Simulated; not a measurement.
# HgTe: tests of the settings, part 4 of 4

The task, for HgTe: relax the cell with several choices of k mesh.

DFT r2SCAN, scalar-relativistic, plane waves, PAW.

### 6 Relaxation, k mesh: 6×6×2

File input.yaml:

```yaml
crystal:
  lattice:
    - [4.6554375016, 0.0, 0.0]
    - [-2.3277187508, 4.0317271421, 0.0]
    - [0.0, 0.0, 10.42318864]
  atoms:
    - { symbol: Hg, position: [0.31614153, 0.31614153, 0.0] }
    - { symbol: Hg, position: [0.0, 0.68385847, 0.6666666667] }
    - { symbol: Hg, position: [0.68385847, 0.0, 0.3333333333] }
    - { symbol: Te, position: [0.48557095, 0.48557095, 0.5] }
    - { symbol: Te, position: [0.0, 0.51442905, 0.1666666667] }
    - { symbol: Te, position: [0.51442905, 0.0, 0.8333333333] }
basis:
  ecutwfc: 500
kpoints:
  mp_grid: { grid: [6, 6, 2] }
hamiltonian:
  xc: r2scan
scf:
  occupations: { method: gaussian, width: 0.02 }
output:
  forces: true
  stress: true
  eigenvalues: true
relax:
  adjacent_minimum: "off"
  f_tol: 0.01
  max_steps: 60
  cell: { stress_tol: 0.05 }
```

Command:

```console
dft run input.yaml --threads 1 --pin off --max-ram 2560MiB --backend cpu --events-out ev --progress --plain --runs-dir out
```

Standard output:

```text
Warning: RAYON_NUM_THREADS=1 ignored (pool sized by the plan → 1); use --threads N
Engine: dft, x86_64-unknown-linux-gnu
Pseudopotentials: kind: paw
Pseudopotential: Hg, paw, valence charge 20, recommended cutoff 500 eV (meta_gga), Hg.paw
Pseudopotential: Te, paw, valence charge 16, recommended cutoff 500 eV (meta_gga), Te.paw
Functional definition: r2SCAN
  parameter k0 = 0.174
  parameter k1 = 0.065
  parameter a1 = 4.9479
  exchange = r2scan_x(k0 = k0, k1 = k1, a1 = a1)
  correlation = r2scan_c
Crystal: 6 atoms, lattice volume = 195.638 Å³
Basis set: ecut = 500 eV, 4977 PW (Γ), exchange–correlation on 144×144×320 points (64 copies of the dense FFT grid, shifted against one another)
Bands: 65, of which v1, the nominal top of the filled ones, is band 54 counted from 1 (53 counted from 0)
Symmetry: 6 space group operations
Space group: P3121 (ITA 152), of the structure as read, at distance tolerance 5.8e-5 Å
k-points: 14 of 72 (time reversal used)
Non-local potential: Hg, projectors of the file, l = 0: 3, l = 1: 2, l = 2: 2, l = 3: 1
Non-local potential: Te, projectors of the file, l = 0: 2, l = 1: 2, l = 2: 2, l = 3: 2
PAW form: soft (Blöchl's): semilocal exchange-correlation on the pseudo side does not see the compensation charge
PAW frozen core: Hg, regenerated for the run's functional (the file was generated under x = pbe(κ = 0.804, μ = 0.2195149727645171), c = pbe(β = 0.06672455060314922))
PAW frozen core: Te, regenerated for the run's functional (the file was generated under x = pbe(κ = 0.804, μ = 0.2195149727645171), c = pbe(β = 0.06672455060314922))
PAW one-centre angular grid: Hg, 590 points (default); XC on 160 Gauss nodes
PAW one-centre angular grid: Te, 590 points (default); XC on 160 Gauss nodes
Initial density: superposition of atomic densities (neutral atoms: chi_scale 0, normalization atom), corrected by the library's trained network
Initial wavefunctions: pseudopotential atomic-orbital guess
Functional: x = r2scan, c = r2scan; τ floored in thin density (d = 2e-4 eV/Å³)
SCF iter   1: F=—  HF=-62468.909935 eV  |F-HF|=—  |Δ(HF+E_count)|=         —  Δρ=6.36e-3  dr2=5.31e-2  dr2_τ=4.57e-2  ethr=1.77e-3  ⟨swp⟩=7.1  Hψ=3699  notcnv=0  defer=6
preconditioner: auto → Resta (q_TF=auto, 2.471 Å⁻¹)  ε∞=4.3  [insulator: Δε(μ)=0.851 eV  Ē_g=10.663 eV  σ=0.020 eV  W_gap=1.00  n_scr=50 (ndim 8)  ℏωp=19.5 eV  f_vac=0.071  D(μ)=0.00/eV (n_scr^D=0)  ε∞_Penn≈4.3]
SCF iter   2: F=—  HF=-62468.917032 eV  |F-HF|=—  |Δ(HF+E_count)|=   7.10e-3  Δρ=3.05e-3  dr2=9.09e-3  dr2_τ=2.11e-3  ethr=4.92e-5  ⟨swp⟩=3.0  Hψ=1548  notcnv=0  defer=65
SCF iter   3: F=—  HF=-62468.919451 eV  |F-HF|=—  |Δ(HF+E_count)|=   2.42e-3  Δρ=9.30e-4  dr2=1.27e-3  dr2_τ=4.00e-5  ethr=8.42e-6  ⟨swp⟩=2.3  Hψ=1282  notcnv=0  defer=65
SCF iter   4: F=—  HF=-62468.919918 eV  |F-HF|=—  |Δ(HF+E_count)|=   4.67e-4  Δρ=1.42e-4  dr2=2.41e-5  dr2_τ=5.62e-6  ethr=1.18e-6  ⟨swp⟩=2.0  Hψ=1223  notcnv=0  defer=65
SCF iter   5: F=—  HF=-62468.919892 eV  |F-HF|=—  |Δ(HF+E_count)|=   2.57e-5  Δρ=5.21e-5  dr2=4.06e-6  dr2_τ=2.77e-7  ethr=2.23e-8  ⟨swp⟩=2.0  Hψ=1433  notcnv=0  defer=65
SCF iter   6: F=—  HF=-62468.919897 eV  |F-HF|=—  |Δ(HF+E_count)|=   4.31e-6  Δρ=1.12e-5  dr2=2.05e-7  dr2_τ=1.68e-8  ethr=3.76e-9  ⟨swp⟩=3.1  Hψ=1938  notcnv=0  defer=65
SCF iter   7: F=-62468.919897 eV  HF=-62468.919897 eV  |F-HF|=1.05e-8  |Δ(HF+E_count)|=   3.23e-7  Δρ=2.56e-6  dr2=1.35e-8  dr2_τ=8.28e-10  ethr=9.26e-11  ⟨swp⟩=11.2  Hψ=4157  notcnv=0
SCF 1 converged in 7 iterations: F = -62468.919897 eV  dr2 = 1.35e-8
relax step   1: F+E_penalty+E_count = -62468.91989714 eV  Δ(F+E_penalty+E_count) = +0.000e0 eV  max|allowed force component| = 3.763e-2 eV/Å  Δτ_max = 0.0000 Å  P = -0.135 GPa  Ω = 195.638 Å³  (7 SCF iters, dr2 threshold 1.00e-7 eV, accepted)
Crystal: 6 atoms, lattice volume = 195.291 Å³
Basis set: ecut = 500 eV, 4975 PW (Γ), exchange–correlation on 144×144×320 points (64 copies of the dense FFT grid, shifted against one another)
Initial density: handed on by an earlier stage of this run
Initial wavefunctions: those handed on with the density
iter 1 solved again at ethr=1.67e-6 eV; its pass at ethr=3.10e-3 eV (dr2=1.81e-3 eV) is discarded
SCF iter   1: F=—  HF=-62468.823080 eV  |F-HF|=—  |Δ(HF+E_count)|=         —  Δρ=1.36e-3  dr2=2.23e-3  dr2_τ=1.98e-1  ethr=1.67e-6  ⟨swp⟩=2.9  Hψ=3995  notcnv=0
preconditioner: auto → Resta (q_TF=auto, 2.472 Å⁻¹)  ε∞=4.4  [insulator: Δε(μ)=0.947 eV  Ē_g=10.621 eV  σ=0.020 eV  W_gap=1.00  n_scr=50 (ndim 8)  ℏωp=19.5 eV  f_vac=0.073  D(μ)=0.00/eV (n_scr^D=0)  ε∞_Penn≈4.4]
SCF iter   2: F=—  HF=-62468.921608 eV  |F-HF|=—  |Δ(HF+E_count)|=   9.85e-2  Δρ=6.15e-4  dr2=7.91e-4  dr2_τ=1.34e-4  ethr=1.67e-6  ⟨swp⟩=3.0  Hψ=2187  notcnv=0
SCF iter   3: F=—  HF=-62468.921573 eV  |F-HF|=—  |Δ(HF+E_count)|=   3.45e-5  Δρ=4.43e-4  dr2=3.75e-4  dr2_τ=1.84e-5  ethr=7.33e-7  ⟨swp⟩=1.0  Hψ=910  notcnv=0
SCF iter   4: F=—  HF=-62468.921599 eV  |F-HF|=—  |Δ(HF+E_count)|=   2.61e-5  Δρ=8.62e-5  dr2=8.97e-6  dr2_τ=1.27e-6  ethr=3.48e-7  ⟨swp⟩=2.3  Hψ=1286  notcnv=0
SCF iter   5: F=—  HF=-62468.921552 eV  |F-HF|=—  |Δ(HF+E_count)|=   4.72e-5  Δρ=2.75e-5  dr2=8.37e-7  dr2_τ=1.78e-7  ethr=8.30e-9  ⟨swp⟩=2.0  Hψ=1582  notcnv=0
SCF iter   6: F=—  HF=-62468.921552 eV  |F-HF|=—  |Δ(HF+E_count)|=   2.53e-7  Δρ=1.20e-5  dr2=2.57e-7  dr2_τ=1.68e-8  ethr=1.18e-10  ⟨swp⟩=7.1  Hψ=3883  notcnv=0
SCF iter   7: F=-62468.921552 eV  HF=-62468.921552 eV  |F-HF|=2.41e-8  |Δ(HF+E_count)|=   6.41e-8  Δρ=4.81e-6  dr2=6.84e-8  dr2_τ=2.06e-9  ethr=1.18e-10  ⟨swp⟩=4.4  Hψ=3054  notcnv=0
SCF 2 converged in 7 iterations: F = -62468.921552 eV  dr2 = 6.84e-8
relax step   2: F+E_penalty+E_count = -62468.92155226 eV  Δ(F+E_penalty+E_count) = -1.655e-3 eV  max|allowed force component| = 1.404e-2 eV/Å  Δτ_max = 0.0194 Å  P = +0.153 GPa  Ω = 195.291 Å³  energy of the carried Pulay correction = +7.514e-5 eV  (7 SCF iters, dr2 threshold 1.28e-7 eV, accepted)
Crystal: 6 atoms, lattice volume = 196.129 Å³
Basis set: ecut = 500 eV, 4987 PW (Γ), exchange–correlation on 144×144×320 points (64 copies of the dense FFT grid, shifted against one another)
iter 1 solved again at ethr=1.75e-6 eV; its pass at ethr=3.10e-3 eV (dr2=1.89e-3 eV) is discarded
SCF iter   1: F=—  HF=-62468.819970 eV  |F-HF|=—  |Δ(HF+E_count)|=         —  Δρ=1.40e-3  dr2=2.24e-3  dr2_τ=2.06e-1  ethr=1.75e-6  ⟨swp⟩=2.9  Hψ=4224  notcnv=0
preconditioner: auto → Resta (q_TF=auto, 2.470 Å⁻¹)  ε∞=4.4  [insulator: Δε(μ)=0.993 eV  Ē_g=10.610 eV  σ=0.020 eV  W_gap=1.00  n_scr=50 (ndim 8)  ℏωp=19.5 eV  f_vac=0.075  D(μ)=0.00/eV (n_scr^D=0)  ε∞_Penn≈4.4]
SCF iter   2: F=—  HF=-62468.922577 eV  |F-HF|=—  |Δ(HF+E_count)|=   1.03e-1  Δρ=6.50e-4  dr2=9.98e-4  dr2_τ=1.48e-4  ethr=1.75e-6  ⟨swp⟩=3.0  Hψ=2193  notcnv=0
SCF iter   3: F=—  HF=-62468.922495 eV  |F-HF|=—  |Δ(HF+E_count)|=   8.20e-5  Δρ=4.80e-4  dr2=4.98e-4  dr2_τ=2.21e-5  ethr=9.24e-7  ⟨swp⟩=1.0  Hψ=910  notcnv=0
SCF iter   4: F=—  HF=-62468.922487 eV  |F-HF|=—  |Δ(HF+E_count)|=   7.74e-6  Δρ=2.13e-4  dr2=5.03e-5  dr2_τ=6.47e-6  ethr=4.61e-7  ⟨swp⟩=2.0  Hψ=1244  notcnv=0
SCF iter   5: F=—  HF=-62468.922425 eV  |F-HF|=—  |Δ(HF+E_count)|=   6.19e-5  Δρ=1.14e-4  dr2=2.95e-5  dr2_τ=8.18e-7  ethr=4.66e-8  ⟨swp⟩=2.0  Hψ=1582  notcnv=0
SCF iter   6: F=—  HF=-62468.922422 eV  |F-HF|=—  |Δ(HF+E_count)|=   2.48e-6  Δρ=7.16e-5  dr2=1.36e-5  dr2_τ=1.67e-7  ethr=2.73e-8  ⟨swp⟩=1.0  Hψ=910  notcnv=0
SCF iter   7: F=—  HF=-62468.922421 eV  |F-HF|=—  |Δ(HF+E_count)|=   1.76e-6  Δρ=3.50e-5  dr2=3.50e-6  dr2_τ=3.90e-8  ethr=1.26e-8  ⟨swp⟩=1.0  Hψ=910  notcnv=0
SCF iter   8: F=—  HF=-62468.922420 eV  |F-HF|=—  |Δ(HF+E_count)|=   4.86e-7  Δρ=1.35e-5  dr2=5.22e-7  dr2_τ=7.50e-9  ethr=3.24e-9  ⟨swp⟩=2.0  Hψ=1100  notcnv=0
SCF iter   9: F=—  HF=-62468.922420 eV  |F-HF|=—  |Δ(HF+E_count)|=   6.15e-8  Δρ=5.76e-6  dr2=1.01e-7  dr2_τ=1.59e-9  ethr=4.83e-10  ⟨swp⟩=2.3  Hψ=1290  notcnv=0
SCF iter  10: F=-62468.922420 eV  HF=-62468.922420 eV  |F-HF|=5.09e-10  |Δ(HF+E_count)|=   1.95e-8  Δρ=4.58e-7  dr2=7.23e-10  dr2_τ=2.13e-11  ethr=6.19e-11  ⟨swp⟩=4.2  Hψ=2859  notcnv=0
SCF 3 converged in 10 iterations: F = -62468.922420 eV  dr2 = 7.23e-10
relax step   3: F+E_penalty+E_count = -62468.92242017 eV  Δ(F+E_penalty+E_count) = -8.679e-4 eV  max|allowed force component| = 2.852e-3 eV/Å  Δτ_max = 0.0198 Å  P = +0.097 GPa  Ω = 196.129 Å³  energy of the carried Pulay correction = -1.065e-4 eV  (10 SCF iters, dr2 threshold 6.69e-8 eV, accepted)
[... 15 lines left out ...]
relax step   4: F+E_penalty+E_count = -62468.92243880 eV  Δ(F+E_penalty+E_count) = -1.863e-5 eV  max|allowed force component| = 1.542e-2 eV/Å  Δτ_max = 0.0245 Å  P = -0.007 GPa  Ω = 198.358 Å³  energy of the carried Pulay correction = -5.854e-4 eV  (10 SCF iters, dr2 threshold 2.44e-8 eV, accepted)
[... 11 lines left out ...]
relax step   5: F+E_penalty+E_count = -62468.92266290 eV  Δ(F+E_penalty+E_count) = -2.241e-4 eV  max|allowed force component| = 3.568e-3 eV/Å  Δτ_max = 0.0058 Å  P = -0.007 GPa  Ω = 197.900 Å³  energy of the carried Pulay correction = -4.874e-4 eV  (6 SCF iters, dr2 threshold 1.49e-8 eV, accepted)
Initial wavefunctions: pseudopotential atomic-orbital guess (no wavefunctions were taken with the density)
iter 1 solved again at ethr=4.25e-7 eV; its pass at ethr=3.10e-3 eV (dr2=4.59e-4 eV) is discarded
SCF iter   1: F=—  HF=-62468.922531 eV  |F-HF|=—  |Δ(HF+E_count)|=         —  Δρ=1.87e-4  dr2=1.32e-6  dr2_τ=1.33e-6  ethr=4.25e-7  ⟨swp⟩=4.0  Hψ=6050  notcnv=0
preconditioner: auto → Resta (q_TF=auto, 2.466 Å⁻¹)  ε∞=4.4  [insulator: Δε(μ)=1.027 eV  Ē_g=10.592 eV  σ=0.020 eV  W_gap=1.00  n_scr=50 (ndim 8)  ℏωp=19.4 eV  f_vac=0.078  D(μ)=0.00/eV (n_scr^D=0)  ε∞_Penn≈4.4]
SCF iter   2: F=—  HF=-62468.923042 eV  |F-HF|=—  |Δ(HF+E_count)|=   5.11e-4  Δρ=9.43e-5  dr2=3.35e-7  dr2_τ=6.70e-6  ethr=1.23e-9  ⟨swp⟩=3.0  Hψ=1715  notcnv=0
SCF iter   3: F=—  HF=-62468.923166 eV  |F-HF|=—  |Δ(HF+E_count)|=   1.25e-4  Δρ=1.52e-6  dr2=9.55e-10  dr2_τ=1.16e-9  ethr=3.10e-10  ⟨swp⟩=2.0  Hψ=1288  notcnv=0
SCF iter   4: F=—  HF=-62468.923167 eV  |F-HF|=—  |Δ(HF+E_count)|=   2.43e-8  Δρ=5.15e-7  dr2=2.99e-10  dr2_τ=4.48e-11  ethr=1.00e-12  ⟨swp⟩=7.2  Hψ=3993  notcnv=0
SCF iter   5: F=-62468.923167 eV  HF=-62468.923167 eV  |F-HF|=7.28e-12  |Δ(HF+E_count)|=  5.68e-10  Δρ=1.09e-7  dr2=2.51e-11  dr2_τ=9.09e-12  ethr=1.00e-12  ⟨swp⟩=3.4  Hψ=3396  notcnv=0
SCF 6 converged in 5 iterations: F = -62468.923167 eV  dr2 = 2.51e-11
relax step   6: F+E_penalty+E_count = -62468.92316652 eV  Δ(F+E_penalty+E_count) = -5.036e-4 eV  max|allowed force component| = 3.591e-3 eV/Å  Δτ_max = 0.0000 Å  P = -0.005 GPa  Ω = 197.900 Å³  stress off target by 5.34e-3 GPa  SCF on the basis re-selected at this cell (its energy is not comparable with the rows above)  (5 SCF iters)
basis re-selected at this cell: Δ(F+E_penalty+E_count) = -5.036e-4 eV, ΔP = +0.002 GPa vs the last step (what re-selecting the basis moved, of the pressure what is left beyond the Pulay correction that the steps carried, after the strain that the cell walked since its last selection, with what the two solves' SCF thresholds leave and, on support functions, any second-order correction that the steps lacked; it is no measure of the basis error at this ecutwfc). This SCF's stress stands 5.34e-3 GPa from its target on what of the cell is left free (relax.cell.stress_tol is 5.00e-2 GPa) and its largest allowed force component is 3.59e-3 eV/Å (relax.f_tol is 1.00e-2 eV/Å): within both
SCF converged after 5 iterations
Free energy (F): -62468.923167 eV
Harris-Foulkes:  -62468.923167 eV  (|F-HF|=7.28e-12)
Internal energy: -62468.923167 eV  (E = F + TS)
E sigma→0 (E₀):  -62468.923167 eV
Fermi energy:    9.144828 eV
--- Per-component energies (eV) ---
  E_band       = -2378.361976
  E_kinetic    = 2349.905720
  E_local      = -13567.304562  (includes V_loc(G=0)·N_el)
  E_nonlocal   = -708.520514
  E_hartree    = 6612.913724
  E_xc         = -968.141243
  E_vxc        = -1201.904267  (∫ρ·V_xc dr)
  E_paw        = -43974.418662  (= ΣΔE_a)
  E_vpaw       = -2557.174282  (= ΣTr[D̂ρ^β])
  E_aug_tail   = 0.001054  (compensation charges beyond the density's cutoff)
  E_vtau       = 80.807577  (kinetic-family band-sum trace: ∫τ·v_τ [+ j·A + Jᵃ·Aᵃ] dr)
  E_ewald      = -12213.766468
  E_core_change = 0.407783  (= ΣΔE_core)
  E_smearing   = -0.000000  (= −TS)
  E_closure    = -0.000000  (closes the sum)
  Σ components = -62468.923167   (vs F -62468.923167, Δ=0.00e0)
--- Forces (eV/Å), atoms counted from 1 ---
  atom   1  Hg     0.00080584     0.00139575    -0.00000000
  atom   2  Hg     0.00080584    -0.00139575     0.00000000
  atom   3  Hg    -0.00161168     0.00000000    -0.00000000
  atom   4  Te     0.00179558     0.00311004     0.00000000
  atom   5  Te     0.00179558    -0.00311004    -0.00000000
  atom   6  Te    -0.00359117     0.00000000     0.00000000
  max |Σ_I F_I| component: 4.08e-17 eV/Å
--- Stress (GPa, compression-positive) ---
       -0.005337       0.000000       0.000000
        0.000000      -0.005337      -0.000000
       -0.000000      -0.000000      -0.004119
  P = ⅓ Tr σ = -0.0049 GPa (-0.049 kbar)
--- Band table (eV; the first three rows and the last of 14) ---
  k-point 0: bands = ["-108.4554", "-108.4554", "-108.4554", "-56.3865", "-56.3865", "-56.3863", "-56.2475", "-56.2475", "-56.2475", "-56.2386", "-56.2386", "-56.2385", "-28.7196", "-28.7196", "-28.7181", "-28.7098", "-28.7096", "-28.7096", "-28.6033", "-28.6033", "-28.6032", "-28.5597", "-28.5596", "-28.5596", "-28.5428", "-28.5428", "-28.5426", "-3.5493", "-2.6465", "-2.6465", "1.1324", "1.1324", "1.4081", "1.4323", "1.4323", "1.5663", "1.6505", "1.6595", "1.6595", "1.8357", "1.8357", "1.8816", "1.8906", "1.8906", "1.9197", "4.1546", "4.1546", "6.8918", "6.9942", "7.3643", "7.3643", "8.4543", "8.4743", "8.4743", "9.6583", "11.2218", "11.2218", "12.0866", "12.0866", "12.8798", "13.5931", "13.5931", "14.3405", "15.6986", "16.0982"]
  k-point 1: bands = ["-108.4554", "-108.4554", "-108.4554", "-56.3865", "-56.3864", "-56.3864", "-56.2475", "-56.2475", "-56.2474", "-56.2386", "-56.2385", "-56.2385", "-28.7200", "-28.7186", "-28.7186", "-28.7097", "-28.7097", "-28.7096", "-28.6033", "-28.6032", "-28.6032", "-28.5597", "-28.5597", "-28.5595", "-28.5429", "-28.5427", "-28.5427", "-3.2946", "-3.2946", "-2.1836", "0.7610", "1.3336", "1.3336", "1.4803", "1.5726", "1.5726", "1.5738", "1.6631", "1.6631", "1.8501", "1.8501", "1.8561", "1.8639", "1.9212", "1.9212", "3.6986", "5.5227", "5.5227", "7.2991", "7.3681", "7.3681", "8.3824", "8.3824", "8.6314", "10.4977", "10.4977", "11.1737", "11.6368", "13.0712", "13.0712", "13.6860", "13.6860", "14.1327", "15.3569", "15.3569"]
  k-point 2: bands = ["-108.4554", "-108.4554", "-108.4554", "-56.3865", "-56.3865", "-56.3863", "-56.2475", "-56.2475", "-56.2475", "-56.2386", "-56.2386", "-56.2385", "-28.7197", "-28.7196", "-28.7179", "-28.7098", "-28.7096", "-28.7095", "-28.6032", "-28.6032", "-28.6031", "-28.5597", "-28.5596", "-28.5595", "-28.5430", "-28.5428", "-28.5424", "-3.4230", "-2.6326", "-2.5950", "1.1032", "1.1200", "1.4256", "1.4700", "1.5352", "1.5810", "1.6598", "1.6732", "1.6899", "1.8246", "1.8424", "1.8713", "1.9029", "1.9248", "1.9332", "4.1415", "4.2709", "5.6808", "6.6188", "7.2165", "7.4120", "7.6940", "8.1209", "8.4602", "10.2008", "11.0280", "11.3015", "12.0112", "12.6574", "13.2812", "13.6824", "13.7821", "14.3511", "15.5298", "15.8516"]
  k-point 13: bands = ["-108.4554", "-108.4554", "-108.4554", "-56.3866", "-56.3864", "-56.3864", "-56.2475", "-56.2475", "-56.2475", "-56.2386", "-56.2386", "-56.2386", "-28.7206", "-28.7183", "-28.7183", "-28.7096", "-28.7096", "-28.7093", "-28.6030", "-28.6030", "-28.6029", "-28.5596", "-28.5594", "-28.5594", "-28.5430", "-28.5430", "-28.5420", "-2.7485", "-2.7485", "-2.4191", "0.8608", "1.5111", "1.5111", "1.5576", "1.6523", "1.6523", "1.6556", "1.7406", "1.7406", "1.8923", "1.9159", "1.9159", "1.9473", "2.0576", "2.0576", "3.8433", "4.1137", "4.1137", "6.0387", "6.0387", "6.4787", "6.4787", "6.6137", "7.7574", "10.6639", "11.1989", "11.1989", "12.9771", "12.9973", "12.9973", "14.5440", "14.9771", "14.9771", "15.7307", "16.9435"]
--- Relaxed structure (5 steps of the walk, 5 accepted, 1 SCFs on fresh bases) ---
  F+E_penalty+E_count = -62468.92316652 eV   max|allowed force component| = 3.591e-3 eV/Å   (the final SCF, on the basis selected at the relaxed cell)
  cell:  # Å, volume = 197.8997 Å³
    - [4.685346064885627, -2.4711753243136326e-33, 3.052111261571538e-18]
    - [-2.3426730324428133, 4.057628717712406, -1.5260556307857694e-18]
    - [6.833456881068542e-18, -9.221305394331528e-34, 10.4095296550199]
  atoms:
    - { symbol: Hg, position: [0.30237586210001116, 0.3023758621000111, -3.941003252498119e-19] }
    - { symbol: Hg, position: [-5.648346743962814e-17, 0.6976241378999886, 0.6666666666666666] }
    - { symbol: Hg, position: [0.6976241378999887, -2.8684538326994673e-19, 0.3333333333333333] }
    - { symbol: Te, position: [0.4915245657301671, 0.491524565730167, 0.49999999999999994] }
    - { symbol: Te, position: [-5.57542302833504e-17, 0.5084754342698328, 0.16666666666666666] }
    - { symbol: Te, position: [0.5084754342698328, -2.8684538326995116e-19, 0.8333333333333333] }
```

Run time: 3.3 min. Hardware: 1 thread of Oxide Virtual Turin-like (Zen 5), shared host; peak memory 0.92 GiB.

Step by step:

```csv
step,E - E(step 1) (eV/cell),largest force component (eV/Å),pressure (GPa),volume (Å³)
1,0.0000,0.0376,-0.13,195.64
2,-0.0017,0.0140,0.15,195.29
3,-0.0025,0.0029,0.10,196.13
4,-0.0025,0.0154,-0.01,198.36
5,-0.0028,0.0036,-0.01,197.90
6,-0.0033,0.0036,0.00,197.90
```

Step 1 is the start. Step 6 repeats the geometry before it on a plane-wave basis chosen anew for that cell, so its energy need not be comparable with the rows above.

|  | before | after | change |
| --- | --- | --- | --- |
| a (Å) | 4.655 | 4.685 | +0.6 % |
| b (Å) | 4.655 | 4.685 | +0.6 % |
| c (Å) | 10.423 | 10.410 | -0.1 % |
| volume (Å³/atom) | 32.61 | 32.98 | +1.2 % |
| shortest distance (Å) | 2.719 | 2.705 | -0.5 % |
| space group (0.01 Å) | P3_121 | P3_121 | same |

Forces and stress were held to the start's 6 operations: a distortion of lower symmetry was not tested.

Result: -10411.4872 eV/atom at zero smearing, volume 32.98 Å³/atom and a gap of 1.03 eV on the mesh.

### 7 Summary: the k mesh of a full relaxation

Each run relaxed cell and atoms to zero pressure from the same start. Lengths are those of the conventional cell, space group P3_121.

| k mesh | a (Å) | c (Å) | volume (Å³/atom) | volume against 6×6×4 | gap on the mesh (eV) | CPU time |
| --- | --- | --- | --- | --- | --- | --- |
| 1×1×1 | 6.969 | 6.698 | 46.95 | +43.3 % | 2.83 | 3.9 min |
| 3×3×1 | 4.823 | 10.280 | 34.52 | +5.3 % | 1.28 | 63 s |
| 3×3×2 | 4.791 | 10.203 | 33.80 | +3.1 % | 1.16 | 85 s |
| 6×6×2 | 4.685 | 10.410 | 32.98 | +0.6 % | 1.03 | 3.3 min |
| 6×6×4 | 4.676 | 10.384 | 32.77 | +0.0 % | 0.96 | 4.9 min |

The times were taken beside other jobs on the same host; read them as orders of magnitude.

### 8 What came out

What follows sums up all 4 parts.

```
                          quantity                                                                 value
relaxed volume by k mesh (Å³/atom)  1×1×1: 46.95; 3×3×1: 34.52; 3×3×2: 33.80; 6×6×2: 32.98; 6×6×4: 32.77
```

What this shows: The relaxed volumes span 43.3 %. The others all miss the best run's volume by more than 0.5 %, so convergence is not shown. Spin-orbit coupling is left out, which matters for the bands of Hg, Te.
